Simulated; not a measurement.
**CdTe: W on a Cd site**

Aim: put W on a Cd site into a supercell of CdTe (F-43m host), relax it, and see where its spin, its levels and any extra charge sit.

The COD entry's cell or inner coordinates are ideal or old and differ from later refinements, so a difference from it is no clean test against experiment.

Method: DFT PBE, scalar-relativistic, plane waves, PAW.

### Step 1. The system as given

Symmetry: F-43m, No. 216, cubic system. Conventional cell: a = 6.410 Å, b = 6.410 Å, c = 6.410 Å, α = 90.00°, β = 90.00°, γ = 90.00°. Around Cd (site symmetry -43m) lie 4 Te at 2.78 Å. Te (site symmetry -43m) is surrounded by 4 Cd at 2.78 Å.

As a file:

```xyz
54
Lattice="0.0000 9.6150 9.6150 9.6150 0.0000 9.6150 9.6150 9.6150 0.0000" Properties=species:S:1:pos:R:3 pbc="T T T"
Cd    0.0000    0.0000    0.0000
Cd    3.2050    3.2050    0.0000
Cd    6.4100    6.4100    0.0000
Cd    3.2050    0.0000    3.2050
Cd    6.4100    3.2050    3.2050
Cd    9.6150    6.4100    3.2050
Cd    6.4100    0.0000    6.4100
Cd    9.6150    3.2050    6.4100
Cd   12.8200    6.4100    6.4100
Cd    0.0000    3.2050    3.2050
Cd    3.2050    6.4100    3.2050
Cd    6.4100    9.6150    3.2050
Cd    3.2050    3.2050    6.4100
Cd    6.4100    6.4100    6.4100
Cd    9.6150    9.6150    6.4100
Cd    6.4100    3.2050    9.6150
Cd    9.6150    6.4100    9.6150
Cd   12.8200    9.6150    9.6150
Cd    0.0000    6.4100    6.4100
Cd    3.2050    9.6150    6.4100
Cd    6.4100   12.8200    6.4100
Cd    3.2050    6.4100    9.6150
Cd    6.4100    9.6150    9.6150
Cd    9.6150   12.8200    9.6150
Cd    6.4100    6.4100   12.8200
Cd    9.6150    9.6150   12.8200
Cd   12.8200   12.8200   12.8200
Te    1.6025    1.6025    1.6025
Te    4.8075    4.8075    1.6025
Te    8.0125    8.0125    1.6025
Te    4.8075    1.6025    4.8075
Te    8.0125    4.8075    4.8075
Te   11.2175    8.0125    4.8075
Te    8.0125    1.6025    8.0125
Te   11.2175    4.8075    8.0125
Te   14.4225    8.0125    8.0125
Te    1.6025    4.8075    4.8075
Te    4.8075    8.0125    4.8075
Te    8.0125   11.2175    4.8075
Te    4.8075    4.8075    8.0125
Te    8.0125    8.0125    8.0125
Te   11.2175   11.2175    8.0125
Te    8.0125    4.8075   11.2175
Te   11.2175    8.0125   11.2175
Te   14.4225   11.2175   11.2175
Te    1.6025    8.0125    8.0125
Te    4.8075   11.2175    8.0125
Te    8.0125   14.4225    8.0125
Te    4.8075    8.0125   11.2175
Te    8.0125   11.2175   11.2175
Te   11.2175   14.4225   11.2175
Te    8.0125    8.0125   14.4225
Te   11.2175   11.2175   14.4225
Te   14.4225   14.4225   14.4225
```

The runs take a perfect supercell of 54 atoms; the defect goes to fractional position (0.000, 0.000, 0.000).

### Step 2. The perfect supercell

Input file input.yaml:

```yaml
crystal:
  lattice:
    - [0.0, 9.615, 9.615]
    - [9.615, 0.0, 9.615]
    - [9.615, 9.615, 0.0]
  atoms:
    - { symbol: Cd, position: [0.0, 0.0, 0.0] }
    - { symbol: Cd, position: [0.0, 0.0, 0.333333] }
    - { symbol: Cd, position: [0.0, 0.0, 0.666667] }
    - { symbol: Cd, position: [0.0, 0.333333, 0.0] }
    - { symbol: Cd, position: [0.0, 0.333333, 0.333333] }
    - { symbol: Cd, position: [0.0, 0.333333, 0.666667] }
    - { symbol: Cd, position: [0.0, 0.666667, 0.0] }
    - { symbol: Cd, position: [0.0, 0.666667, 0.333333] }
    - { symbol: Cd, position: [0.0, 0.666667, 0.666667] }
    - { symbol: Cd, position: [0.333333, 0.0, 0.0] }
    - { symbol: Cd, position: [0.333333, 0.0, 0.333333] }
    - { symbol: Cd, position: [0.333333, 0.0, 0.666667] }
    - { symbol: Cd, position: [0.333333, 0.333333, 0.0] }
    - { symbol: Cd, position: [0.333333, 0.333333, 0.333333] }
    - { symbol: Cd, position: [0.333333, 0.333333, 0.666667] }
    - { symbol: Cd, position: [0.333333, 0.666667, 0.0] }
    - { symbol: Cd, position: [0.333333, 0.666667, 0.333333] }
    - { symbol: Cd, position: [0.333333, 0.666667, 0.666667] }
    - { symbol: Cd, position: [0.666667, 0.0, 0.0] }
    - { symbol: Cd, position: [0.666667, 0.0, 0.333333] }
    - { symbol: Cd, position: [0.666667, 0.0, 0.666667] }
    - { symbol: Cd, position: [0.666667, 0.333333, 0.0] }
    - { symbol: Cd, position: [0.666667, 0.333333, 0.333333] }
    - { symbol: Cd, position: [0.666667, 0.333333, 0.666667] }
    - { symbol: Cd, position: [0.666667, 0.666667, 0.0] }
    - { symbol: Cd, position: [0.666667, 0.666667, 0.333333] }
    - { symbol: Cd, position: [0.666667, 0.666667, 0.666667] }
    - { symbol: Te, position: [0.083333, 0.083333, 0.083333] }
    - { symbol: Te, position: [0.083333, 0.083333, 0.416667] }
    - { symbol: Te, position: [0.083333, 0.083333, 0.75] }
    - { symbol: Te, position: [0.083333, 0.416667, 0.083333] }
    - { symbol: Te, position: [0.083333, 0.416667, 0.416667] }
    - { symbol: Te, position: [0.083333, 0.416667, 0.75] }
    - { symbol: Te, position: [0.083333, 0.75, 0.083333] }
    - { symbol: Te, position: [0.083333, 0.75, 0.416667] }
    - { symbol: Te, position: [0.083333, 0.75, 0.75] }
    - { symbol: Te, position: [0.416667, 0.083333, 0.083333] }
    - { symbol: Te, position: [0.416667, 0.083333, 0.416667] }
    - { symbol: Te, position: [0.416667, 0.083333, 0.75] }
    - { symbol: Te, position: [0.416667, 0.416667, 0.083333] }
    - { symbol: Te, position: [0.416667, 0.416667, 0.416667] }
    - { symbol: Te, position: [0.416667, 0.416667, 0.75] }
    - { symbol: Te, position: [0.416667, 0.75, 0.083333] }
    - { symbol: Te, position: [0.416667, 0.75, 0.416667] }
    - { symbol: Te, position: [0.416667, 0.75, 0.75] }
    - { symbol: Te, position: [0.75, 0.083333, 0.083333] }
    - { symbol: Te, position: [0.75, 0.083333, 0.416667] }
    - { symbol: Te, position: [0.75, 0.083333, 0.75] }
    - { symbol: Te, position: [0.75, 0.416667, 0.083333] }
    - { symbol: Te, position: [0.75, 0.416667, 0.416667] }
    - { symbol: Te, position: [0.75, 0.416667, 0.75] }
    - { symbol: Te, position: [0.75, 0.75, 0.083333] }
    - { symbol: Te, position: [0.75, 0.75, 0.416667] }
    - { symbol: Te, position: [0.75, 0.75, 0.75] }
basis:
  ecutwfc: 420
  fft_grid_basis: typed
kpoints:
  mp_grid: { grid: [1, 1, 1] }
hamiltonian:
  xc: pbe
  pseudopotentials: { kind: paw }
scf:
  occupations: { method: gaussian, width: 0.05 }
output:
  forces: true
  stress: false
  eigenvalues: true
  bader: false
  write_density: true
  volumetric_format: npy
```

Command:

```
$ dft run input.yaml --threads 8 --pin off --max-ram 16384MiB --backend cpu --events-out ev --progress --plain --runs-dir out
```

The log of the run, cut to the lines that bear on the results:

```text
Warning: the atoms were moved onto the symmetric positions of the space group found under crystal.symmetry.tolerance 1.0e-5 (fractional; no operation is sought that the atoms, as they stand in a round, miss by more than twice it, and no atom is moved by as much as it), and the run uses [...]
Warning: RAYON_NUM_THREADS=8 ignored (pool sized by the plan → 8); use --threads N
[...]
Pseudopotentials: kind: paw
Pseudopotential: Cd, paw, valence charge 20, recommended cutoff 420 eV (normal), Cd.paw
Pseudopotential: Te, paw, valence charge 16, recommended cutoff 420 eV (normal), Te.paw
Functional definition: PBE
[...]
Crystal: 54 atoms, lattice volume = 1777.779 Å³
Basis set: ecut = 420 eV, 34717 PW (Γ), exchange–correlation on 192×192×192 points (8 copies of the dense FFT grid, shifted against one another)
[...]
k-points: 1
[...]
SCF iter   1: F=—  HF=-411344.947234 eV  |F-HF|=—  |Δ(HF+E_count)|=         —  Δρ=1.60e-3  dr2=7.98e-2  ethr=1.77e-3  ⟨swp⟩=6.0  Hψ=2074  notcnv=0  defer=24
[...]
SCF iter   8: F=-411344.942608 eV  HF=-411344.942608 eV  |F-HF|=1.69e-8  |Δ(HF+E_count)|=   6.49e-7  Δρ=5.61e-7  dr2=4.32e-9  ethr=1.03e-11  ⟨swp⟩=12.0  Hψ=2474  notcnv=0
[...]
SCF converged after 8 iterations
Free energy (F): -411344.942608 eV
[...]
E sigma→0 (E₀):  -411344.942608 eV
Fermi energy:    8.440115 eV
[...]
--- Forces (eV/Å), atoms counted from 1 ---
  atom   1  Cd    -0.00000000    -0.00000000    -0.00000000
  atom   2  Cd     0.00000000    -0.00000000    -0.00000000
  atom   3  Cd     0.00000000    -0.00000000    -0.00000000
  atom   4  Cd    -0.00000000     0.00000000     0.00000000
  atom   5  Cd    -0.00000000    -0.00000000     0.00000000
  atom   6  Cd     0.00000000    -0.00000000     0.00000000
  atom   7  Cd     0.00000000    -0.00000000     0.00000000
  atom   8  Cd     0.00000000    -0.00000000     0.00000000
[...]
--- Band table (eV) ---
[...]
```

Run time: 11 s. Hardware: 8 threads of Intel Xeon Platinum 8259CL at 2.50GHz (Skylake/Cascade Lake), shared host; peak memory 3 GiB.

### Step 3. Relaxing the defect cell

Atoms within 3.2 Å of the site are nudged at random by about 0.03 Å, and the nearest get small starting moments, so that symmetry and spin can break.

Changes to input.yaml since step 2:

```diff
@@ -6,3 +6,3 @@
   atoms:
-    - { symbol: Cd, position: [0.0, 0.0, 0.0] }
+    - { symbol: W, position: [0.0048693379, 0.0018555071, -0.0058115312], spin: 0.5 }
     - { symbol: Cd, position: [0.0, 0.0, 0.333333] }
@@ -33,5 +33,5 @@
     - { symbol: Cd, position: [0.666667, 0.666667, 0.666667] }
-    - { symbol: Te, position: [0.083333, 0.083333, 0.083333] }
+    - { symbol: Te, position: [0.082687262, 0.0802973586, 0.0839134354], spin: 0.5 }
     - { symbol: Te, position: [0.083333, 0.083333, 0.416667] }
-    - { symbol: Te, position: [0.083333, 0.083333, 0.75] }
+    - { symbol: Te, position: [0.0821825288, 0.0829491071, 0.7499908133], spin: 0.5 }
     - { symbol: Te, position: [0.083333, 0.416667, 0.083333] }
@@ -39,3 +39,3 @@
     - { symbol: Te, position: [0.083333, 0.416667, 0.75] }
-    - { symbol: Te, position: [0.083333, 0.75, 0.083333] }
+    - { symbol: Te, position: [0.081828315, 0.7471649061, 0.087756699], spin: 0.5 }
     - { symbol: Te, position: [0.083333, 0.75, 0.416667] }
@@ -51,3 +51,3 @@
     - { symbol: Te, position: [0.416667, 0.75, 0.75] }
-    - { symbol: Te, position: [0.75, 0.083333, 0.083333] }
+    - { symbol: Te, position: [0.7491832113, 0.0852432808, 0.080558476], spin: 0.5 }
     - { symbol: Te, position: [0.75, 0.083333, 0.416667] }
@@ -60,2 +60,4 @@
     - { symbol: Te, position: [0.75, 0.75, 0.75] }
+magnetization:
+  spin_polarized: true
 basis:
@@ -73,5 +75,10 @@
   stress: false
-  eigenvalues: true
+  eigenvalues: false
   bader: false
-  write_density: true
+  write_density: false
   volumetric_format: npy
+  populations: true
+relax:
+  adjacent_minimum: "off"
+  max_steps: 30
+  f_tol: 0.05
```

Command:

```
$ dft run input.yaml --threads 8 --pin off --max-ram 16384MiB --backend cpu --events-out ev --progress --plain --runs-dir out
```

The log of the run:

```text
settings of this run that can trade accuracy for cost: output.eigenvalues: false. Do not mix this run's numbers with those of runs without the same settings; the input reference describes each key
Warning: RAYON_NUM_THREADS=8 ignored (pool sized by the plan → 8); use --threads N
Engine: dft, x86_64-unknown-linux-gnu
[... 1 set-up line as earlier in the session ...]
Pseudopotential: W, paw, valence charge 14, recommended cutoff 420 eV (normal), W.paw
[... 3 set-up lines as earlier in the session ...]
  parameter kappa = 0.804
  parameter beta = 0.06672455060314922
  exchange = pbe_x(kappa = kappa, mu = beta*pi^2/3)
  correlation = pbe_c(beta = beta)
Crystal: 54 atoms, lattice volume = 1777.779 Å³
Basis set: ecut = 420 eV, 34717 PW (Γ), exchange–correlation on 192×192×192 points (8 copies of the dense FFT grid, shifted against one another)
Bands: 582, of which v1, the nominal top of the filled ones, is band 483 counted from 1 (482 counted from 0)
Symmetry: 1 space group operations
Space group: P1 (ITA 1), of the structure as read, at distance tolerance 1.2e-4 Å
Magnetic group: BNS 1.1 (UNI 1), of the structure as read, at distance tolerance 1.2e-4 Å
k-points: 1
Non-local potential: W, projectors of the file, l = 0: 3, l = 1: 2, l = 2: 2, l = 3: 1
Non-local potential: Cd, projectors of the file, l = 0: 3, l = 1: 2, l = 2: 2, l = 3: 1
Non-local potential: Te, projectors of the file, l = 0: 2, l = 1: 2, l = 2: 2, l = 3: 2
PAW form: soft (Blöchl's): semilocal exchange-correlation on the pseudo side does not see the compensation charge
PAW one-centre angular grid: W, 590 points (default); XC on 64 Gauss nodes
PAW one-centre angular grid: Cd, 590 points (default); XC on 64 Gauss nodes
PAW one-centre angular grid: Te, 590 points (default); XC on 64 Gauss nodes
Initial density: superposition of atomic densities (chi_scale 0.1, normalization cell, long waves kept (reshape's long-wave potential 0.15 eV rms))
Starting moments: Σ|m| = 2.5 μB on 5 of 54 sites
Initial wavefunctions: pseudopotential atomic-orbital guess
Functional: x = pbe(κ = 0.804, μ = 0.2195149727645171), c = pbe(β = 0.06672455060314922)
SCF iter   1: F=—  HF=-413478.057563 eV  |F-HF|=—  |Δ(HF+E_count)|=         —  Δρ=1.46e-2 (↑1.36e-2 ↓1.46e-2)  dr2=3.72e1  dr2_m=1.73e-1  M=1.802 μB ∫|m|=1.847 μB  β_m=0.30  ethr=3.10e-3  ⟨swp⟩=6.0  Hψ=4146  notcnv=0  defer=48
Mixer restart at iter 1: flushing history
preconditioner: auto → Resta (q_TF=auto, 2.465 Å⁻¹)  ε∞=4.2  [insulator: Δε(μ)=0.114 eV  Ē_g=10.844 eV  σ=0.050 eV  W_gap=0.89  n_scr=458 (ndim 8)  ℏωp=19.3 eV  f_vac=0.138  D(μ)=11.55/eV (n_scr^D=50)  ε∞_Penn≈4.2]
spin=Collinear: Resta preconditioning applied to the charge; magnetization (m = ρ↑ − ρ↓) channel mixes plain (no charge-response kernel on spin).
SCF iter   2: F=—  HF=-413473.197301 eV  |F-HF|=—  |Δ(HF+E_count)|=    4.86e0  Δρ=9.41e-3 (↑9.34e-3 ↓9.41e-3)  dr2=1.21e1  dr2_m=8.56e-2  M=1.685 μB ∫|m|=1.699 μB  β_m=0.50  ethr=3.10e-3  ⟨swp⟩=3.0  Hψ=1366  notcnv=0  defer=182
preconditioner: auto → Kerker (q_TF=auto, 2.465 Å⁻¹)  [metal: Δε(μ)=0.044 eV  Ē_g=10.980 eV  σ=0.050 eV  W_gap=0.47  n_scr=458 (ndim 8)  ℏωp=19.3 eV  f_vac=0.145  D(μ)=33.65/eV (n_scr^D=180)]
spin=Collinear: Kerker preconditioning applied to the charge; magnetization (m = ρ↑ − ρ↓) channel mixes plain (no charge-response kernel on spin).
SCF iter   3: F=—  HF=-413471.035537 eV  |F-HF|=—  |Δ(HF+E_count)|=    2.16e0  Δρ=6.60e-3 (↑4.36e-3 ↓6.60e-3)  dr2=5.33e0  dr2_m=5.24e-2  M=0.522 μB ∫|m|=0.921 μB  β_m=0.75  ethr=1.25e-3  ⟨swp⟩=3.0  Hψ=1743  notcnv=0  defer=182
SCF iter   4: F=—  HF=-413471.057918 eV  |F-HF|=—  |Δ(HF+E_count)|=   2.24e-2  Δρ=2.92e-3 (↑2.92e-3 ↓2.89e-3)  dr2=7.41e-1  dr2_m=2.50e-2  M=0.065 μB ∫|m|=0.308 μB  β_m=0.74  ethr=5.51e-4  ⟨swp⟩=4.0  Hψ=2311  notcnv=0  defer=174
[... 140 lines left out ...]
    - { symbol: Te, position: [0.07788010821347544, 0.07769164664032913, 0.07788278814314033] }
    - { symbol: Te, position: [0.08234428784080515, 0.08224257898803176, 0.41759014277169276] }
    - { symbol: Te, position: [0.07786072112805167, 0.07773905159053732, 0.7662705474068249] }
    - { symbol: Te, position: [0.08279306441427331, 0.41719270060193364, 0.08264616335222297] }
    - { symbol: Te, position: [0.08234029114936287, 0.4175607861414336, 0.4177170904785659] }
    - { symbol: Te, position: [0.08416131080452016, 0.4159975300071599, 0.7500243712617225] }
    - { symbol: Te, position: [0.07767961527290768, 0.7662597902731098, 0.07800754838290214] }
    - { symbol: Te, position: [0.0837368068660807, 0.7499033489965619, 0.41628666719871565] }
    - { symbol: Te, position: [0.08404540870425303, 0.749670699783329, 0.7500007543487006] }
    - { symbol: Te, position: [0.41769068457369807, 0.08235721001051355, 0.08223706231300415] }
    - { symbol: Te, position: [0.4173116877321789, 0.08274706514378144, 0.4171500232269332] }
    - { symbol: Te, position: [0.4161837997200396, 0.08398649389993929, 0.7497067404207467] }
    - { symbol: Te, position: [0.41788792556556936, 0.41797642072155644, 0.08200538664295492] }
    - { symbol: Te, position: [0.41626250567602785, 0.4165510441822342, 0.4162010811220186] }
    - { symbol: Te, position: [0.41654495204985836, 0.416330293002861, 0.7508098163134858] }
    - { symbol: Te, position: [0.416486441686161, 0.7499762674646003, 0.08358542215031717] }
    - { symbol: Te, position: [0.41622166024001084, 0.7507638340097893, 0.41628738079839067] }
    - { symbol: Te, position: [0.4162380684489, 0.7501558031241777, 0.749638003319622] }
    - { symbol: Te, position: [0.7663728703724082, 0.07776977706719956, 0.07775466211668502] }
    - { symbol: Te, position: [0.7496354924675055, 0.08412212362459265, 0.4160290153602521] }
    - { symbol: Te, position: [0.7498471857992852, 0.08365486742143602, 0.7499571439783399] }
    - { symbol: Te, position: [0.7502181321407371, 0.41620392754175417, 0.08385606962982195] }
    - { symbol: Te, position: [0.7508538841221597, 0.41606595438567767, 0.41667947204995537] }
    - { symbol: Te, position: [0.7499932736464686, 0.4164072730579852, 0.7498856235969481] }
    - { symbol: Te, position: [0.7500431399039224, 0.7495154274798964, 0.08407830870184319] }
    - { symbol: Te, position: [0.7496120147201536, 0.7500075586980867, 0.4160922304203464] }
    - { symbol: Te, position: [0.7502015516128645, 0.7500146658477903, 0.7497380868011985] }
--- Löwdin populations: 54 sites ---
  site symbol       q [e]    m [muB]
     0      W     13.9278     0.5529
     1     Cd     18.8575     0.0052
     2     Cd     18.8575     0.0052
     3     Cd     18.8568     0.0067
     4     Cd     18.8341     0.0024
     5     Cd     18.8573     0.0057
     6     Cd     18.8567     0.0067
     7     Cd     18.8573     0.0057
     8     Cd     18.8336     0.0026
     9     Cd     18.8574     0.0057
    10     Cd     18.8341     0.0024
    11     Cd     18.8568     0.0067
    12     Cd     18.8341     0.0024
    13     Cd     18.8341     0.0024
    14     Cd     18.8308     0.0022
    15     Cd     18.8578     0.0052
    16     Cd     18.8309     0.0022
    17     Cd     18.8308     0.0022
    18     Cd     18.8573     0.0057
    19     Cd     18.8568     0.0067
    20     Cd     18.8336     0.0026
    21     Cd     18.8578     0.0052
    22     Cd     18.8308     0.0022
    23     Cd     18.8309     0.0022
    24     Cd     18.8336     0.0026
    25     Cd     18.8308     0.0022
    26     Cd     18.8336     0.0026
    27     Te     16.5548    -0.0007
    28     Te     16.9484    -0.0009
    29     Te     16.5549    -0.0007
    30     Te     16.9484    -0.0007
    31     Te     16.9484    -0.0008
    32     Te     16.9651     0.0074
    33     Te     16.5546    -0.0007
    34     Te     16.9653     0.0074
    35     Te     16.9651     0.0074
    36     Te     16.9484    -0.0008
    37     Te     16.9484    -0.0007
    38     Te     16.9651     0.0074
    39     Te     16.9484    -0.0009
    40     Te     16.9677     0.0008
    41     Te     16.9676     0.0008
    42     Te     16.9654     0.0074
    43     Te     16.9676     0.0008
    44     Te     16.9652     0.0074
    45     Te     16.5545    -0.0007
    46     Te     16.9651     0.0074
    47     Te     16.9653     0.0074
    48     Te     16.9652     0.0074
    49     Te     16.9677     0.0008
    50     Te     16.9653     0.0074
    51     Te     16.9651     0.0074
    52     Te     16.9650     0.0074
    53     Te     16.9623     0.0003
  spilling = 0.006010 (of n_electrons = 966.000000)
settings of this run that can trade accuracy for cost: output.eigenvalues: false. Do not mix this run's numbers with those of runs without the same settings; the input reference describes each key
```

Run time: 3.5 min. Hardware: 8 threads of Intel Xeon Platinum 8259CL at 2.50GHz (Skylake/Cascade Lake), shared host; peak memory 5.1 GiB.

```csv
step,energy from step 1 (eV),largest force component (eV/Å)
1,0.000,1.371
2,-0.726,0.473
3,-0.743,0.096
4,-0.745,0.007
```

(Part 1 of 3 ends here.)
